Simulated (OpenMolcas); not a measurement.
# Cr²⁺ among point charges: CASSCF and CASPT2 levels and susceptibility, part 2 of 2

Aim: the splitting of the states of Cr²⁺ in the field of 6 point charges, its lowest levels with spin-orbit coupling and its magnetic susceptibility.

OpenMolcas 26.06; ANO-RCC-VDZP, DKH2, active space 4 electrons in 5 orbitals (3d), orbitals: per spin and parity. Surroundings: 6 point charges of -1.2 e arranged as an octahedron (Oh), 2.06 Å from the ion. Earlier steps stand in the parts before.

## (7) CASPT2: IPEA 0.25, imaginary shift 0.1 (closed shells correlated: 3s 3p)

File a.inp:

```
>>> COPY JOB001 $Project.JobIph
&CASPT2
Multistate=5 1 2 3 4 5
NoMult
Frozen=2 3
IPEA=0.25
Imaginary=0.1
MaxIter=60
WThr=0.0 0.3 0.05
PrWF=0.5
NoMix
>>> COPY JOB002 $Project.JobIph
&CASPT2
Multistate=45 1 2 3 4 5 6 7 8 9 10 11 12 13 14 15 16 17 18 19 20 21 22
23 24 25 26 27 28 29 30 31 32 33 34 35 36 37 38 39 40 41 42 43 44 45
NoMult
Frozen=2 3
IPEA=0.25
Imaginary=0.1
MaxIter=60
WThr=0.0 0.3 0.05
PrWF=0.5
NoMix
>>> COPY JOB003 $Project.JobIph
&CASPT2
Multistate=50 1 2 3 4 5 6 7 8 9 10 11 12 13 14 15 16 17 18 19 20 21 22
23 24 25 26 27 28 29 30 31 32 33 34 35 36 37 38 39 40 41 42 43 44 45 46
47 48 49 50
NoMult
Frozen=2 3
IPEA=0.25
Imaginary=0.1
MaxIter=60
WThr=0.0 0.3 0.05
PrWF=0.5
NoMix
```

Log:

```text
Orbital specifications:
      -----------------------

      Symmetry species                           1   2
                                                ag  au
      Frozen orbitals                            2   3
      Inactive orbitals                          1   3
      Active orbitals                            5   0
      Secondary orbitals                         7  13
      Deleted orbitals                           0   0
      Number of basis functions                 15  19
Type of calculation                        SS-CASPT2
      Fock operator                              state-specific
      IPEA shift                                 0.25
      Real shift                                 0.00
      Imaginary shift                            0.10
      The input orbitals will be transformed to quasi-canonical
Reference energy:       -1052.5728248071
      E2 (Non-variational):      -0.3024263899
      Shift correction:          -0.0001292728
      E2 (Variational):          -0.3025556627
      Total energy:           -1052.8753804699
      Residual norm:              0.0000002234
      Reference weight:           0.94697
      Contributions to the CASPT2 correlation energy
      Active & Virtual Only:         -0.0439784557
      One Inactive Excited:          -0.1424178243
      Two Inactive Excited:          -0.1160301100
Reference energy:       -1052.5728248071
      E2 (Non-variational):      -0.3023697903
      Shift correction:          -0.0001291013
      E2 (Variational):          -0.3024988915
      Total energy:           -1052.8753236987
      Residual norm:              0.0000004356
      Reference weight:           0.94700
      Contributions to the CASPT2 correlation energy
      Active & Virtual Only:         -0.0439783299
      One Inactive Excited:          -0.1423597266
      Two Inactive Excited:          -0.1160317337
::    CASPT2 Root  1     Total energy:  -1052.87538047
::    CASPT2 Root  2     Total energy:  -1052.87532370
::    CASPT2 Root  3     Total energy:  -1052.85445817
::    CASPT2 Root  4     Total energy:  -1052.85445818
::    CASPT2 Root  5     Total energy:  -1052.85445817
Orbital specifications:
      -----------------------

      Symmetry species                           1   2
                                                ag  au
      Frozen orbitals                            2   3
      Inactive orbitals                          1   3
      Active orbitals                            5   0
      Secondary orbitals                         7  13
      Deleted orbitals                           0   0
      Number of basis functions                 15  19
Type of calculation                        SS-CASPT2
      Fock operator                              state-specific
      IPEA shift                                 0.25
      Real shift                                 0.00
      Imaginary shift                            0.10
      The input orbitals will be transformed to quasi-canonical
Reference energy:       -1052.4950155076
      E2 (Non-variational):      -0.3080771580
      Shift correction:          -0.0001397427
      E2 (Variational):          -0.3082169007
      Total energy:           -1052.8032324083
      Residual norm:              0.0000006813
      Reference weight:           0.94565
      Contributions to the CASPT2 correlation energy
      Active & Virtual Only:         -0.0476769958
      One Inactive Excited:          -0.1447294728
      Two Inactive Excited:          -0.1156706894
Reference energy:       -1052.4950155076
      E2 (Non-variational):      -0.3082711436
      Shift correction:          -0.0001412464
      E2 (Variational):          -0.3084123900
      Total energy:           -1052.8034278976
      Residual norm:              0.0000008036
      Reference weight:           0.94554
      Contributions to the CASPT2 correlation energy
      Active & Virtual Only:         -0.0477631406
      One Inactive Excited:          -0.1448195983
      Two Inactive Excited:          -0.1156884048
::    CASPT2 Root  1     Total energy:  -1052.80323241
::    CASPT2 Root  2     Total energy:  -1052.80342790
::    CASPT2 Root  3     Total energy:  -1052.80329380
::    CASPT2 Root  4     Total energy:  -1052.79282063
::    CASPT2 Root  5     Total energy:  -1052.79307188
::    CASPT2 Root  6     Total energy:  -1052.79473350
::    CASPT2 Root  7     Total energy:  -1052.79461069
::    CASPT2 Root  8     Total energy:  -1052.79554598
::    CASPT2 Root  9     Total energy:  -1052.79074116
::    CASPT2 Root 10     Total energy:  -1052.79102700
::    CASPT2 Root 11     Total energy:  -1052.79076820
::    CASPT2 Root 12     Total energy:  -1052.78842629
::    CASPT2 Root 13     Total energy:  -1052.78119306
::    CASPT2 Root 14     Total energy:  -1052.77279673
::    CASPT2 Root 15     Total energy:  -1052.77248348
::    CASPT2 Root 16     Total energy:  -1052.77276319
::    CASPT2 Root 17     Total energy:  -1052.76976243
::    CASPT2 Root 18     Total energy:  -1052.76966526
::    CASPT2 Root 19     Total energy:  -1052.76949142
::    CASPT2 Root 20     Total energy:  -1052.77025455
::    CASPT2 Root 21     Total energy:  -1052.77015927
::    CASPT2 Root 22     Total energy:  -1052.76390826
::    CASPT2 Root 23     Total energy:  -1052.76581545
::    CASPT2 Root 24     Total energy:  -1052.76550125
::    CASPT2 Root 25     Total energy:  -1052.74854104
::    CASPT2 Root 26     Total energy:  -1052.74751576
::    CASPT2 Root 27     Total energy:  -1052.74879090
::    CASPT2 Root 28     Total energy:  -1052.75027259
::    CASPT2 Root 29     Total energy:  -1052.75040738
::    CASPT2 Root 30     Total energy:  -1052.75038358
Orbital specifications:
      -----------------------

      Symmetry species                           1   2
                                                ag  au
      Frozen orbitals                            2   3
      Inactive orbitals                          1   3
      Active orbitals                            5   0
      Secondary orbitals                         7  13
      Deleted orbitals                           0   0
      Number of basis functions                 15  19
Type of calculation                        SS-CASPT2
      Fock operator                              state-specific
      IPEA shift                                 0.25
      Real shift                                 0.00
      Imaginary shift                            0.10
      The input orbitals will be transformed to quasi-canonical
Reference energy:       -1052.4515594436
      E2 (Non-variational):      -0.3140574315
      Shift correction:          -0.0001473785
      E2 (Variational):          -0.3142048100
      Total energy:           -1052.7657642536
      Residual norm:              0.0000009340
      Reference weight:           0.94395
      Contributions to the CASPT2 correlation energy
      Active & Virtual Only:         -0.0496957411
      One Inactive Excited:          -0.1483048461
      Two Inactive Excited:          -0.1160568443
Reference energy:       -1052.4515594436
      E2 (Non-variational):      -0.3133664742
      Shift correction:          -0.0001449231
      E2 (Variational):          -0.3135113974
      Total energy:           -1052.7650708410
      Residual norm:              0.0000004656
      Reference weight:           0.94424
      Contributions to the CASPT2 correlation energy
      Active & Virtual Only:         -0.0493798298
      One Inactive Excited:          -0.1481138949
      Two Inactive Excited:          -0.1158727496
::    CASPT2 Root  1     Total energy:  -1052.76576425
::    CASPT2 Root  2     Total energy:  -1052.76507084
::    CASPT2 Root  3     Total energy:  -1052.76598327
::    CASPT2 Root  4     Total energy:  -1052.76305138
::    CASPT2 Root  5     Total energy:  -1052.76343153
::    CASPT2 Root  6     Total energy:  -1052.75335988
::    CASPT2 Root  7     Total energy:  -1052.76016262
::    CASPT2 Root  8     Total energy:  -1052.75562585
::    CASPT2 Root  9     Total energy:  -1052.75503073
::    CASPT2 Root 10     Total energy:  -1052.75550402
::    CASPT2 Root 11     Total energy:  -1052.75322861
::    CASPT2 Root 12     Total energy:  -1052.75319643
::    CASPT2 Root 13     Total energy:  -1052.75330809
::    CASPT2 Root 14     Total energy:  -1052.73103725
::    CASPT2 Root 15     Total energy:  -1052.73098956
::    CASPT2 Root 16     Total energy:  -1052.73104999
::    CASPT2 Root 17     Total energy:  -1052.73966740
::    CASPT2 Root 18     Total energy:  -1052.73950644
::    CASPT2 Root 19     Total energy:  -1052.73234338
::    CASPT2 Root 20     Total energy:  -1052.71266381
::    CASPT2 Root 21     Total energy:  -1052.71272392
::    CASPT2 Root 22     Total energy:  -1052.71296904
::    CASPT2 Root 23     Total energy:  -1052.72761759
::    CASPT2 Root 24     Total energy:  -1052.72767505
::    CASPT2 Root 25     Total energy:  -1052.70376120
::    CASPT2 Root 26     Total energy:  -1052.70362490
::    CASPT2 Root 27     Total energy:  -1052.70384963
::    CASPT2 Root 28     Total energy:  -1052.69459925
::    CASPT2 Root 29     Total energy:  -1052.69283548
::    CASPT2 Root 30     Total energy:  -1052.69287442
```

This run took 5.7 s in all on 1 thread, shared host.

SS-CASPT2: lowest energy less the reference's lowest, -0.3025 hartree; reference weights 0.926 to 0.948.

Spin-free states, with their symmetry labels:

```csv
state,degeneracy,E (cm-1),free-ion L (%)
5E,2,0,D (100)
5T2,3,4586,D (100)
3T1,3,15810,H (65)
3T1,3,17643,H (45)
3E,2,18086,H (97)
3T2,3,18547,H (60)
3A2,1,19078,F (100)
3A1,1,20666,G (100)
3T1,3,22534,H (65)
3E,2,23077,G (93)
3T2,3,23201,F (50)
1T2,3,24086,I (53)
3T1,3,24203,G (66)
1E,2,24605,I (86)
1A1,1,25281,I (44)
1T2,3,26329,I (57)
1A2,1,26774,I (99)
1T1,3,26800,I (56)
3T2,3,27434,G (84)
3E,2,27782,D (94)
3T1,3,27889,F (44)
3T2,3,29453,D (96)
1E,2,29797,G (88)
1A1,1,31387,S (53)
```

With spin-orbit coupling:

```tsv
E (cm-1)	Degeneracy	Label	2S+1
0	1	A1	5
8	3	T1	5
17	2	E	5
24	3	T2	5
32	1	A2	5
4490	3	T2	5
4500	3	T1	5
4510	1	A1	5
4680	3	T1	5
4680	2	E	5
4800	3	T2	5
15720	1	A1	3
15800	3	T1	3
15840	3	T2	3
15850	2	E	3
17290	1	A1	3
17470	3	T1	3
17890	3	T2	3
17900	2	E	3
18110	3	T1	3
18110	3	T2	3
18500	2	E	3
18530	3	T1	3
18620	3	T2	3
```

Powder χT (cm³ K/mol): 0.87 at 2 K, 1.83 at 5 K, 2.40 at 10 K, 2.68 at 20 K, 2.81 at 50 K, 2.85 at 100 K, 2.86 at 150 K, 2.88 at 200 K, 2.89 at 250 K, 2.90 at 300 K.

A ligand-field fit to the states below 45000 cm-1 gives 10Dq = 4768 cm-1, B = 775 cm-1 and C = 3492 cm-1 (C/B = 4.51), with a deviation of 650 cm-1.

## (8) The methods side by side

A. CASSCF
B. SS-CASPT2, IPEA 0.25, imaginary shift 0.1 (closed shells correlated: 3s 3p)

```csv
method,ground state,first state of that spin (cm-1),first gap with spin-orbit (cm-1),χT at 300 K
A,5E,5T2 3963,9.2,2.89
B,5E,5T2 4586,8.5,2.90
```

## (9) Outcome

The summary covers parts 1 to 2.

| quantity | value |
| --- | --- |
| method | SS-CASPT2, IPEA 0.25, imaginary shift 0.1 (closed shells correlated: 3s 3p) |
| spin-free ground state | 5E, 2-fold in its orbital part |
| first state of the same spin within the active space | 5T2 at 4590 cm⁻¹ |
| lowest level | 1-fold A1 |
| next level | 8.5 cm⁻¹ |
| χT at 300 K | 2.90 cm³ K/mol |
| effective moment at 300 K | 4.82 μB |

Cost by method:

```csv
method,time of its own steps,time with the reference
A. CASSCF,21 s,21 s
"B. SS-CASPT2, IPEA 0.25, imaginary shift 0.1, +3s 3p",5.7 s,27 s
```

Times are of one thread on a shared host.

**Reading.** The spin-free ground state (5E) comes to 100 % from free-ion D terms and keeps the highest spin of the shell. χT at 300 K is 2.90, against 3.01 cm³ K/mol for the spin alone; near agreement at one temperature doesn't show that the orbital moment is quenched. An active space of the d shell alone favours high spin; real ions in strong fields can be low spin. A ligand-field fit to the states below 45000 cm-1 gives 10Dq = 4768 cm-1, B = 775 cm-1 and C = 3492 cm-1 (C/B = 4.51), with a deviation of 650 cm-1. CASPT2 does not keep the components of a term degenerate, and the means are used. An orbital doublet at a regular site is open to a Jahn-Teller distortion, which this geometry leaves out. The field of point charges can differ much from that of real complexes. With metal d orbitals alone active, the gaps between spin states are rough; where two lie within a few thousand cm-1, their order is open. Point charges carry no covalency, so the field is a model and not that of real ligands.
